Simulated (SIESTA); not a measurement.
Runs of SIESTA 5.4.2 on NbPd. Symmetry: R-3m, No. 166, trigonal system. The conventional cell has a = 2.874 Å, b = 2.874 Å, c = 14.088 Å, α = 90.00°, β = 90.00°, γ = 120.00°. Pd (site symmetry -3m) is surrounded by 6 Pd at 2.87 Å and 6 Nb at 2.88 Å. Nb (site symmetry -3m) has 6 Nb at 2.87 Å and 6 Pd at 2.88 Å as nearest neighbours. The cell comes from a database or a generator and needn't be the stable form of this composition.

```csv
potentials or basis,gap on the mesh (eV),pressure (GPa)
"unnamed code (PBE files), DZP (energy shift 0.003 Ry; two zetas on semicore shells)",none,-0.4
"PseudoDojo 0.4 standard (PBE files), DZP (energy shift 0.003 Ry; two zetas on semicore shells)",none,-0.5
"PseudoDojo 0.4 stringent (PBE files), DZP (energy shift 0.003 Ry; two zetas on semicore shells)",none,-0.5
"SG15 1.2 (PBE files) or PseudoDojo by element, DZP (energy shift 0.003 Ry; two zetas on semicore shells)",none,(a)
"SPMS 1.0 (PBE files) or PseudoDojo by element, DZP (energy shift 0.003 Ry; two zetas on semicore shells)",none,-1.0
```

Alike in all rows: task single point; level PBE; no spin polarisation; cell as given; k mesh 11 × 11 × 11; smearing fermi-dirac 0.05 eV; grid cutoff 800 Ry; energy shift 0.003 Ry.

Estimate the missing entries.

(a) -1.1.

Caveats: the basis of atomic orbitals isn't converged, which shifts pressures, moduli and gaps.

A k mesh can miss the band edges, and the runs leave out spin-orbit coupling on Nb, Pd.

A gap of «none» marks a metal or a gap under the smearing width.

Run times: 5 timed runs behind this (PBE single point; inputs of 2 atoms) needed 4.2 to 8.3 min of wall time each (median 6.3 min), on one thread of AMD EPYC 7R43 (Zen 3) or Arm Neoverse V1. Launch command of the longest: `siesta NbPd.fdf > NbPd.out 2>&1`. The hosts were shared, so the times are rough.
